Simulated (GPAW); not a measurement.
Ti3Se:

```
CELL_PARAMETERS angstrom
3.19745 0.00000 0.00000
-1.59872 2.76907 0.00000
0.00000 0.00000 7.94275
ATOMIC_POSITIONS crystal
Se 0.00000 0.00000 0.00000
Ti 0.66667 0.33333 0.50000
Ti 0.33333 0.66667 0.77290
Ti 0.33333 0.66667 0.22710
```

The cell comes from a database or a generator and needn't be the stable form of this composition.

| Property | Result |
| --- | --- |
| Program | GPAW 26.7.0 |
| Task | relaxation of cell and atoms |
| Functional | PBEsol |
| Dispersion | D3(BJ)+ATM |
| Potentials or basis | PAW data sets generated in the run's folder for this functional |
| Cutoff | 600 eV |
| Basis | pw |
| k mesh | 6 × 6 × 3 |
| Occupations | fermi-dirac, width 0.05 eV |
| Spin | no spin polarisation |

At the start: pressure -8.9 GPa; volume 17.58 Å³/atom.

Problem. Where does the relaxation end?

Solution. Over 11 steps the energy falls by 34.0 meV/atom and the volume is 16.23 Å³/atom (-7.7 %); space group P-6m2 (No. 187, to 0.05 Å).

The path:
```csv
step,energy change (eV),largest force (eV/Å),pressure (GPa),volume (Å³)
1,0.0000,0.0949,-8.94,70.32
2,-0.0358,0.0477,-7.86,69.59
3,-0.1293,0.2770,0.59,64.91
4,-0.1331,0.2069,-0.13,65.22
5,-0.1357,0.1083,-0.45,65.30
6,-0.1367,0.0025,-0.33,65.16
7,-0.1363,0.0152,-0.09,65.02
8,-0.1361,0.0123,0.03,64.96
9,-0.1359,0.0071,0.11,64.92
10,-0.1358,0.0004,0.18,64.89
11,-0.1360,0.0037,0.14,64.90
```

Final structure:
```yaml
crystal:
  lattice:
    - [3.10688, 0.00000, 0.00000]
    - [-1.55344, 2.69064, 0.00000]
    - [0.00000, 0.00000, 7.76402]
  atoms:
    - { symbol: Se, position: [0.00000, 0.00000, 0.00000] }
    - { symbol: Ti, position: [0.66667, 0.33333, 0.50000] }
    - { symbol: Ti, position: [0.33333, 0.66667, 0.77113] }
    - { symbol: Ti, position: [0.33333, 0.66667, 0.22887] }
```

Caveat: the k mesh is coarse (spacing up to 0.38 Å⁻¹), so the values aren't converged; the real-space grid changes only in steps as the cell moves; pairwise dispersion overbinds metals, which lowers pressure and volume.

The GPAW run behind this (4 atoms in its input) needed 4.3 min of wall time on one thread of Arm Neoverse V2. The host was shared, so the time is rough.
